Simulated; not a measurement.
**MoS2 (012): what the settings of a slab run do**

How much do vacuum, thickness, mesh, cutoff and the like matter for a slab of MoS2 (012)? Settings are changed run by run, sound or not.

Program: an electronic-structure code. Level of theory: DFT PBEsol, scalar-relativistic, plane waves, PAW. These are calculated values, not measurements.

## Step 1: Starting point

It takes space group Pm (No. 6, monoclinic). The conventional cell has a = 6.540 Å, b = 3.143 Å, c = 27.211 Å, α = 90.00°, β = 90.00°, γ = 90.00°. S (site symmetry m) has 1 Mo at 2.39 Å in its first shell of neighbours. Mo (site symmetry m) is surrounded by 5 S at 2.39 Å. S (site symmetry m) has 3 Mo at 2.39 Å in its first shell of neighbours. Mo (site symmetry m) has 6 S at 2.39 Å in its first shell of neighbours. Only part of the 15 independent sites is listed.

Structure file:

```cif
data_structure
_symmetry_space_group_name_H-M 'Pm'
_symmetry_Int_Tables_number 6
_cell_length_a 6.5401
_cell_length_b 3.1431
_cell_length_c 27.2110
_cell_angle_alpha 90.000
_cell_angle_beta 90.000
_cell_angle_gamma 90.000
_cell_volume 559.36
loop_
_atom_site_label
_atom_site_type_symbol
_atom_site_symmetry_multiplicity
_atom_site_Wyckoff_symbol
_atom_site_fract_x
_atom_site_fract_y
_atom_site_fract_z
_atom_site_occupancy
S1 S 1 b 0.19035 0.50000 0.27562 1
Mo1 Mo 1 b 0.88451 0.50000 0.32381 1
S2 S 1 a 0.61709 0.00000 0.33995 1
S3 S 1 a 0.07487 0.00000 0.37173 1
Mo2 Mo 1 a 0.76903 0.00000 0.41991 1
S4 S 1 b 0.50160 0.50000 0.43606 1
S5 S 1 b 0.95938 0.50000 0.46784 1
Mo3 Mo 1 b 0.65354 0.50000 0.51602 1
S6 S 1 a 0.38612 0.00000 0.53216 1
S7 S 1 a 0.84390 0.00000 0.56394 1
Mo4 Mo 1 a 0.53806 0.00000 0.61213 1
S8 S 1 b 0.27063 0.50000 0.62827 1
S9 S 1 b 0.72841 0.50000 0.66005 1
Mo5 Mo 1 b 0.42257 0.50000 0.70823 1
S10 S 1 a 0.15515 0.00000 0.72438 1
```

It is a (012) slab, 12.2 Å thick as cut, with 15 Å of vacuum; its outer planes are S (top) and S (bottom), with the atoms at the bulk's places. The base run, made before with the input below, converged in 14 cycles: energy -33344.8337 eV, largest force 3.359 eV/Å, work function 4.75 eV (top face), 5.77 eV (bottom face), dipole along +c 0.115 e·Å per cell.

input.yaml

```yaml
crystal:
  lattice:
    - [3.1431208307, 0.0, 0.0]
    - [0.0, 6.5400925761, 0.0]
    - [0.0, 0.0, 27.2110174743]
  atoms:
    - { symbol: S, position: [0.5, 0.1903528276, 0.2756236516] }
    - { symbol: Mo, position: [0.5, 0.8845106962, 0.3238085187] }
    - { symbol: S, position: [0.0, 0.6170850351, 0.3399526325] }
    - { symbol: S, position: [0.0, 0.07486815, 0.3717295806] }
    - { symbol: Mo, position: [0.0, 0.7690260186, 0.4199144477] }
    - { symbol: S, position: [0.5, 0.5016003575, 0.4360585615] }
    - { symbol: S, position: [0.5, 0.9593834724, 0.4678355096] }
    - { symbol: Mo, position: [0.5, 0.653541341, 0.5160203767] }
    - { symbol: S, position: [0.0, 0.3861156799, 0.5321644904] }
    - { symbol: S, position: [0.0, 0.8438987947, 0.5639414385] }
    - { symbol: Mo, position: [0.0, 0.5380566634, 0.6121263056] }
    - { symbol: S, position: [0.5, 0.2706310022, 0.6282704194] }
    - { symbol: S, position: [0.5, 0.7284141171, 0.6600473675] }
    - { symbol: Mo, position: [0.5, 0.4225719858, 0.7082322346] }
    - { symbol: S, position: [0.0, 0.1551463246, 0.7243763484] }
basis:
  ecutwfc: 420
kpoints:
  mp_grid: { grid: [8, 4, 1] }
hamiltonian:
  xc: pbesol
scf:
  occupations: { method: gaussian, width: 0.05 }
output:
  forces: true
  stress: true
  eigenvalues: true
  write_density: true
  write_potential: true
  elf: true
  volumetric_format: npy
efield:
  axis: 3
  dipole_correction: true
  ramp_width: 0.04
```

## Step 2: Changed: vacuum of 22 Å

The cell repeats along c, and a dipole correction in the vacuum removes the field between the copies.

input.yaml

```yaml
crystal:
  lattice:
    - [3.1431208307, 0.0, 0.0]
    - [0.0, 6.5400925761, 0.0]
    - [0.0, 0.0, 34.2110174743]
  atoms:
    - { symbol: S, position: [0.5, 0.1903528276, 0.3215338453] }
    - { symbol: Mo, position: [0.5, 0.8845106962, 0.3598594888] }
    - { symbol: S, position: [0.0, 0.6170850351, 0.372700316] }
    - { symbol: S, position: [0.0, 0.07486815, 0.397975305] }
    - { symbol: Mo, position: [0.0, 0.7690260186, 0.4363009485] }
    - { symbol: S, position: [0.5, 0.5016003575, 0.4491417757] }
    - { symbol: S, position: [0.5, 0.9593834724, 0.4744167647] }
    - { symbol: Mo, position: [0.5, 0.653541341, 0.5127424082] }
    - { symbol: S, position: [0.0, 0.3861156799, 0.5255832353] }
    - { symbol: S, position: [0.0, 0.8438987947, 0.5508582243] }
    - { symbol: Mo, position: [0.0, 0.5380566634, 0.5891838679] }
    - { symbol: S, position: [0.5, 0.2706310022, 0.602024695] }
    - { symbol: S, position: [0.5, 0.7284141171, 0.627299684] }
    - { symbol: Mo, position: [0.5, 0.4225719858, 0.6656253276] }
    - { symbol: S, position: [0.0, 0.1551463246, 0.6784661547] }
basis:
  ecutwfc: 420
kpoints:
  mp_grid: { grid: [8, 4, 1] }
hamiltonian:
  xc: pbesol
scf:
  occupations: { method: gaussian, width: 0.05 }
output:
  forces: true
  stress: true
  eigenvalues: true
  write_density: true
  write_potential: true
  elf: true
  volumetric_format: npy
efield:
  axis: 3
  dipole_correction: true
  ramp_width: 0.04
```

Started as:

```sh
$ dft run input.yaml --threads 2 --pin off --max-ram 5120MiB --backend cpu --events-out ev --progress --plain --runs-dir out
```

Output (excerpt; [...] marks lines left out):

```text
Warning: RAYON_NUM_THREADS=2 ignored (pool sized by the plan → 2); use --threads N
[...]
Pseudopotentials: kind: paw
Pseudopotential: S, paw, valence charge 6, recommended cutoff 420 eV (normal), S.paw
Pseudopotential: Mo, paw, valence charge 14, recommended cutoff 420 eV (normal), Mo.paw
Functional definition: PBEsol
[...]
Crystal: 15 atoms, lattice volume = 703.252 Å³
Basis set: ecut = 420 eV, 13721 PW (Γ), exchange–correlation on 48×90×480 points (8 copies of the dense FFT grid, shifted against one another)
Bands: 80, of which v1, the nominal top of the filled ones, is band 65 counted from 1 (64 counted from 0)
Symmetry: 2 space group operations
Space group: Pm (ITA 6), of the structure as read, at distance tolerance 8.9e-5 Å
k-points: 15 of 32 (time reversal used)
[...]
SCF iter   1: F=—  HF=-33344.949677 eV  |F-HF|=—  |Δ(HF+E_count)|=         —  Δρ=6.61e-3  dr2=2.67e0  ethr=1.77e-3  p=0.121 e·Å  D=3.12e-2 V/Å  ΔV_dip=-1.07 eV  dr2_dipole=7.09e-1  V_vac-E_F(+/−)=4.41/5.48 eV  ⟨swp⟩=8.1  Hψ=5590  notcnv=0  defer=22
[...]
SCF iter  14: F=-33344.839762 eV  HF=-33344.839762 eV  |F-HF|=5.31e-8  |Δ(HF+E_count)|=   3.31e-7  Δρ=1.99e-6  dr2=9.05e-8  ethr=7.69e-11  p=0.115 e·Å  D=2.96e-2 V/Å  ΔV_dip=-1.01 eV  dr2_dipole=1.35e-8  V_vac-E_F(+/−)=4.75/5.76 eV  ⟨swp⟩=18.7  Hψ=10264  notcnv=0
[...]
WARN: The output density's exchange-correlation potential varies sharply where the density is thin. Do not read a vacuum level from v_tot or v_xc, or from such a field of the output density. On a cell that repeats whose density bears no net charge and no dipole along the vacuum's axis use [...]
SCF converged after 14 iterations
Free energy (F): -33344.839762 eV
[...]
E sigma→0 (E₀):  -33344.833712 eV
Entropy (-TS):   -0.012101 eV (-0.807 meV/atom)
Fermi energy:    0.835754 eV
Dipole field:    D = 0.029691 V/Å  (p = 0.115394 e·Å, saw-weighted, corrected)
Work function:   Φ+ = 4.7503 eV   Φ− = 5.7661 eV
Levels:          The Fermi level and band energies are counted from a zero that moves with the ramp; work functions are not
[...]
--- Forces (eV/Å), atoms counted from 1 ---
  atom   1  S      0.00000000    -1.68506330     0.02444423
  atom   2  Mo     0.00000000     2.60113411     1.12220149
  atom   3  S      0.00000000    -0.12512472    -1.04620540
  atom   4  S      0.00000000    -0.69964329    -0.29190289
  atom   5  Mo     0.00000000    -0.08831998     0.25737777
  atom   6  S      0.00000000    -0.01815492     0.02800091
  atom   7  S      0.00000000     0.04803915    -0.06840803
  atom   8  Mo     0.00000000    -0.00391729    -0.01286462
[...]
--- Stress (GPa, compression-positive) ---
       -1.796782       0.000000       0.000000
        0.000000      -2.097276       0.228009
        0.000000       0.228009      -0.806380
  P = ⅓ Tr σ = -1.5668 GPa (-15.668 kbar)
--- Band table (eV; the first three rows and the last of 15) ---
[...]
```

Run time: 72 s. Hardware: 2 threads of Arm Neoverse V2, shared host; peak memory 1.3 GiB.

This gives work function 4.75 eV (top face), 5.77 eV (bottom face); dipole along +c 0.115 e·Å per cell.

## Step 3: Try: cutoff 200 eV

input.yaml

```yaml
crystal:
  lattice:
    - [3.1431208307, 0.0, 0.0]
    - [0.0, 6.5400925761, 0.0]
    - [0.0, 0.0, 27.2110174743]
  atoms:
    - { symbol: S, position: [0.5, 0.1903528276, 0.2756236516] }
    - { symbol: Mo, position: [0.5, 0.8845106962, 0.3238085187] }
    - { symbol: S, position: [0.0, 0.6170850351, 0.3399526325] }
    - { symbol: S, position: [0.0, 0.07486815, 0.3717295806] }
    - { symbol: Mo, position: [0.0, 0.7690260186, 0.4199144477] }
    - { symbol: S, position: [0.5, 0.5016003575, 0.4360585615] }
    - { symbol: S, position: [0.5, 0.9593834724, 0.4678355096] }
    - { symbol: Mo, position: [0.5, 0.653541341, 0.5160203767] }
    - { symbol: S, position: [0.0, 0.3861156799, 0.5321644904] }
    - { symbol: S, position: [0.0, 0.8438987947, 0.5639414385] }
    - { symbol: Mo, position: [0.0, 0.5380566634, 0.6121263056] }
    - { symbol: S, position: [0.5, 0.2706310022, 0.6282704194] }
    - { symbol: S, position: [0.5, 0.7284141171, 0.6600473675] }
    - { symbol: Mo, position: [0.5, 0.4225719858, 0.7082322346] }
    - { symbol: S, position: [0.0, 0.1551463246, 0.7243763484] }
basis:
  ecutwfc: 200
kpoints:
  mp_grid: { grid: [8, 4, 1] }
hamiltonian:
  xc: pbesol
scf:
  occupations: { method: gaussian, width: 0.05 }
output:
  forces: true
  stress: true
  eigenvalues: true
efield:
  axis: 3
  dipole_correction: true
  ramp_width: 0.04
```

Started as:

```sh
$ dft run input.yaml --threads 2 --pin off --max-ram 5120MiB --backend cpu --events-out ev --progress --plain --runs-dir out
```

Output (excerpt; [...] marks lines left out):

```text
Warning: basis.ecutwfc = 200 eV is below the records' recommended 420 eV, and the density's cutoff is lower with it unless basis.ecutrho_ratio is high enough to keep the records' density cutoff: compare with a run at a higher cutoff
Warning: RAYON_NUM_THREADS=2 ignored (pool sized by the plan → 2); use --threads N
[...]
[... 4 set-up lines as earlier in the session ...]
[...]
Crystal: 15 atoms, lattice volume = 559.358 Å³
Basis set: ecut = 200 eV, 3635 PW (Γ), exchange–correlation on 30×64×256 points (8 copies of the dense FFT grid, shifted against one another)
Bands: 80, of which v1, the nominal top of the filled ones, is band 65 counted from 1 (64 counted from 0)
[... 1 set-up line as earlier in the session ...]
Space group: Pm (ITA 6), of the structure as read, at distance tolerance 8.2e-5 Å
k-points: 15 of 32 (time reversal used)
[...]
WARN: efield: at this solve's end the planar-averaged density reaches 2.49e-5 e/Å³ inside the ramp window [0.9433, 0.0567] (bound 1e-5 e/Å³); by the running means of the window's planes the mean density over a ramp is at most 1.68e-5 e/Å³, which is held to the bound (the quickstart, § The [...]
Fermi energy:    2.394261 eV
Dipole field:    D = 0.037927 V/Å  (p = 0.117240 e·Å, saw-weighted, corrected)
Work function:   Φ+ = 4.8179 eV   Φ− = 5.8505 eV
Levels:          The Fermi level and band energies are counted from a zero that moves with the ramp; work functions are not
Vacuum region:   at the solve's end the planar-averaged density reaches 2.49e-5 e/Å³ inside the ramp window [0.9433, 0.0567] (bound 1e-5 e/Å³); by the running means of the window's planes the mean density over a ramp is at most 1.68e-5 e/Å³, which is held to the bound (the quickstart, § [...]
--- Forces (eV/Å), atoms counted from 1 ---
  atom   1  S      0.00000000    -1.82337376     0.10953421
  atom   2  Mo     0.00000000     2.75396274     1.19930134
  atom   3  S      0.00000000     0.05481652    -0.99325426
  atom   4  S      0.00000000    -0.94194307    -0.36765725
  atom   5  Mo     0.00000000    -0.07192643     0.27159342
  atom   6  S      0.00000000     0.21959488     0.09071159
  atom   7  S      0.00000000    -0.19306362    -0.13639293
  atom   8  Mo     0.00000000    -0.00871122     0.00379665
[...]
--- Stress (GPa, compression-positive) ---
       -2.845425       0.000000       0.000000
        0.000000      -3.580473       0.240644
        0.000000       0.240644      -1.602356
  P = ⅓ Tr σ = -2.6761 GPa (-26.761 kbar)
--- Band table (eV; the first three rows and the last of 15) ---
[...]
```

Wall time 19 s (2 threads of Arm Neoverse V2, shared host); peak memory 0.53 GiB.

From the log: work function 4.82 eV (top face), 5.85 eV (bottom face); dipole along +c 0.117 e·Å per cell.

## Step 4: Try: occupations gaussian 0.5 eV

input.yaml, as its differences from that of step 3:

```diff
@@ -22,3 +22,3 @@
 basis:
-  ecutwfc: 200
+  ecutwfc: 420
 kpoints:
@@ -28,3 +28,3 @@
 scf:
-  occupations: { method: gaussian, width: 0.05 }
+  occupations: { method: gaussian, width: 0.5 }
 output:
```

Started as:

```sh
$ dft run input.yaml --threads 2 --pin off --max-ram 5120MiB --backend cpu --events-out ev --progress --plain --runs-dir out
```

Output (excerpt; [...] marks lines left out):

```text
Warning: RAYON_NUM_THREADS=2 ignored (pool sized by the plan → 2); use --threads N
band count auto-derived: 83 (N_el = 130.0; filled up to band 65; 80 by the electrons, moments and atoms)
[...]
[... 4 set-up lines as earlier in the session ...]
[...]
Crystal: 15 atoms, lattice volume = 559.358 Å³
Basis set: ecut = 420 eV, 10929 PW (Γ), exchange–correlation on 48×90×384 points (8 copies of the dense FFT grid, shifted against one another)
Bands: 83, of which v1, the nominal top of the filled ones, is band 65 counted from 1 (64 counted from 0)
[... 2 set-up lines as earlier in the session ...]
k-points: 15 of 32 (time reversal used)
[...]
Fermi energy:    2.444265 eV
Dipole field:    D = 0.036457 V/Å  (p = 0.112696 e·Å, saw-weighted, corrected)
Work function:   Φ+ = 4.7356 eV   Φ− = 5.7276 eV
Levels:          The Fermi level and band energies are counted from a zero that moves with the ramp; work functions are not
[...]
--- Forces (eV/Å), atoms counted from 1 ---
  atom   1  S      0.00000000    -1.75015899     0.17287608
  atom   2  Mo     0.00000000     2.63087975     0.92489103
  atom   3  S      0.00000000    -0.12299826    -0.95356133
  atom   4  S      0.00000000    -0.65851279    -0.33652698
  atom   5  Mo     0.00000000    -0.11922483     0.26043903
  atom   6  S      0.00000000     0.01691490     0.02266122
  atom   7  S      0.00000000     0.03994304    -0.07596831
  atom   8  Mo     0.00000000    -0.01062053    -0.01343663
[...]
--- Stress (GPa, compression-positive) ---
       -1.933155       0.000000       0.000000
        0.000000      -2.604044       0.293058
        0.000000       0.293058      -1.050629
  P = ⅓ Tr σ = -1.8626 GPa (-18.626 kbar)
--- Band table (eV; the first three rows and the last of 15) ---
[...]
```

Wall time 40 s (2 threads of Arm Neoverse V2, shared host); peak memory 1.1 GiB.

From the log: work function 4.74 eV (top face), 5.73 eV (bottom face); dipole along +c 0.113 e·Å per cell.

## Step 5: Changed: n_extra_bands = 0

input.yaml, as its differences from that of step 4:

```diff
@@ -28,3 +28,4 @@
 scf:
-  occupations: { method: gaussian, width: 0.5 }
+  occupations: { method: gaussian, width: 0.05 }
+  n_extra_bands: 0
 output:
```

Started as:

```sh
$ dft run input.yaml --threads 2 --pin off --max-ram 5120MiB --backend cpu --events-out ev --progress --plain --runs-dir out
```

Output:

```text
Error: inconsistent input (scf.n_extra_bands, scf.occupations.method): n_bands = 65 leaves no empty band above the 65 bands per channel that the deck's 130 electrons occupy, and the occupations search for the Fermi level (a smearing at a finite width, or tetrahedra): a level found among occupied bands alone can fill a metal as an insulator; raise scf.n_extra_bands until at least 66 bands are solved (omitted, it auto-derives to 80) (see scf.n_extra_bands in the input reference)
```

Wall time 0.1 s (2 threads of Arm Neoverse V2, shared host); peak memory 0.082 GiB.

The input was turned down before any cycle.

## Step 6: Setting: cutoff 120 eV

input.yaml, as its differences from that of step 5:

```diff
@@ -22,3 +22,3 @@
 basis:
-  ecutwfc: 420
+  ecutwfc: 120
 kpoints:
@@ -29,3 +29,3 @@
   occupations: { method: gaussian, width: 0.05 }
-  n_extra_bands: 0
+  max_iter: 55
 output:
```

Started as:

```sh
$ dft run input.yaml --threads 2 --pin off --max-ram 5120MiB --backend cpu --events-out ev --progress --plain --runs-dir out
```

Output (excerpt; [...] marks lines left out):

```text
Warning: basis.ecutwfc = 120 eV is below the records' recommended 420 eV, and the density's cutoff is lower with it unless basis.ecutrho_ratio is high enough to keep the records' density cutoff: compare with a run at a higher cutoff
Warning: RAYON_NUM_THREADS=2 ignored (pool sized by the plan → 2); use --threads N
[...]
[... 4 set-up lines as earlier in the session ...]
[...]
Crystal: 15 atoms, lattice volume = 559.358 Å³
Basis set: ecut = 120 eV, 1663 PW (Γ), exchange–correlation on 24×48×200 points (8 copies of the dense FFT grid, shifted against one another)
Bands: 80, of which v1, the nominal top of the filled ones, is band 65 counted from 1 (64 counted from 0)
[... 2 set-up lines as earlier in the session ...]
k-points: 15 of 32 (time reversal used)
[...]
WARN: efield: at this solve's end the planar-averaged density reaches 1.51e-4 e/Å³ inside the ramp window [0.9433, 0.0567] (bound 1e-5 e/Å³); the window's nearer edge stands 5.96 Å from this solve's nearest atom along the axis. Its work functions, free energy, forces, stress, dipole, [...]
E sigma→0 (E₀):  -33088.606367 eV
Entropy (-TS):   -0.008786 eV (-0.586 meV/atom)
Fermi energy:    2.495354 eV
Dipole field:    D = 0.038832 V/Å  (p = 0.120038 e·Å, saw-weighted, corrected)
Work function:   Φ+ = 5.4596 eV (in doubt: plateau slope 4.2e-2 eV/Å)   Φ− = 6.5167 eV (in doubt: plateau slope 4.1e-2 eV/Å)
Levels:          The Fermi level and band energies are counted from a zero that moves with the ramp; work functions are not
Vacuum region:   at the solve's end the planar-averaged density reaches 1.51e-4 e/Å³ inside the ramp window [0.9433, 0.0567] (bound 1e-5 e/Å³)
[...]
--- Forces (eV/Å), atoms counted from 1 ---
  atom   1  S      0.00000000    -0.69860574    -0.78034095
  atom   2  Mo     0.00000000     1.76547929     1.83871850
  atom   3  S      0.00000000    -2.70156372    -1.75650757
  atom   4  S      0.00000000     1.93800181     0.50449636
  atom   5  Mo     0.00000000    -0.25712520     0.37406388
  atom   6  S      0.00000000    -2.75081556    -0.79545998
  atom   7  S      0.00000000     2.76941917     0.70379805
  atom   8  Mo     0.00000000     0.05106615    -0.09611669
[...]
--- Stress (GPa, compression-positive) ---
       -3.325903       0.000000       0.000000
        0.000000       6.791681       1.980812
        0.000000       1.980812      -0.520683
  P = ⅓ Tr σ = 0.9817 GPa (9.817 kbar)
--- Band table (eV; the first three rows and the last of 15) ---
[...]
```

It took 14 s on 2 threads of Arm Neoverse V2, shared host; peak memory 0.38 GiB.

From the log: work function 5.46 eV (top face), 6.52 eV (bottom face); dipole along +c 0.120 e·Å per cell. The log marks the vacuum level as in doubt, so these levels are not sound.

## Step 7: Setting: no dipole correction, vacuum of 15 Å

input.yaml, as its differences from that of step 6:

```diff
@@ -22,3 +22,3 @@
 basis:
-  ecutwfc: 120
+  ecutwfc: 420
 kpoints:
@@ -29,3 +29,2 @@
   occupations: { method: gaussian, width: 0.05 }
-  max_iter: 55
 output:
@@ -34,5 +33 @@
   eigenvalues: true
-efield:
-  axis: 3
-  dipole_correction: true
-  ramp_width: 0.04
```

Started as:

```sh
$ dft run input.yaml --threads 2 --pin off --max-ram 5120MiB --backend cpu --events-out ev --progress --plain --runs-dir out
```

Output (excerpt; [...] marks lines left out):

```text
Warning: RAYON_NUM_THREADS=2 ignored (pool sized by the plan → 2); use --threads N
[...]
[... 4 set-up lines as earlier in the session ...]
[...]
Crystal: 15 atoms, lattice volume = 559.358 Å³
Basis set: ecut = 420 eV, 10929 PW (Γ), exchange–correlation on 48×90×384 points (8 copies of the dense FFT grid, shifted against one another)
Bands: 80, of which v1, the nominal top of the filled ones, is band 65 counted from 1 (64 counted from 0)
[... 2 set-up lines as earlier in the session ...]
k-points: 15 of 32 (time reversal used)
[...]
SCF converged after 13 iterations
Free energy (F): -33344.844164 eV
[...]
E sigma→0 (E₀):  -33344.837948 eV
Entropy (-TS):   -0.012432 eV (-0.829 meV/atom)
Fermi energy:    2.410040 eV
[...]
--- Forces (eV/Å), atoms counted from 1 ---
  atom   1  S      0.00000000    -1.67972806     0.01803625
  atom   2  Mo     0.00000000     2.59585826     1.13040210
  atom   3  S      0.00000000    -0.12496059    -1.04545994
  atom   4  S      0.00000000    -0.70076098    -0.29280281
  atom   5  Mo     0.00000000    -0.08724151     0.25511864
  atom   6  S      0.00000000    -0.01851207     0.02787258
  atom   7  S      0.00000000     0.04831616    -0.06801782
  atom   8  Mo     0.00000000    -0.00410097    -0.01237485
[...]
--- Stress (GPa, compression-positive) ---
       -2.255259       0.000000       0.000000
        0.000000      -2.637017       0.285699
        0.000000       0.285699      -1.015008
  P = ⅓ Tr σ = -1.9691 GPa (-19.691 kbar)
--- Band table (eV; the first three rows and the last of 15) ---
[...]
```

Wall time 41 s (2 threads of Arm Neoverse V2, shared host); peak memory 1.1 GiB.

[end of part 1 of 2]
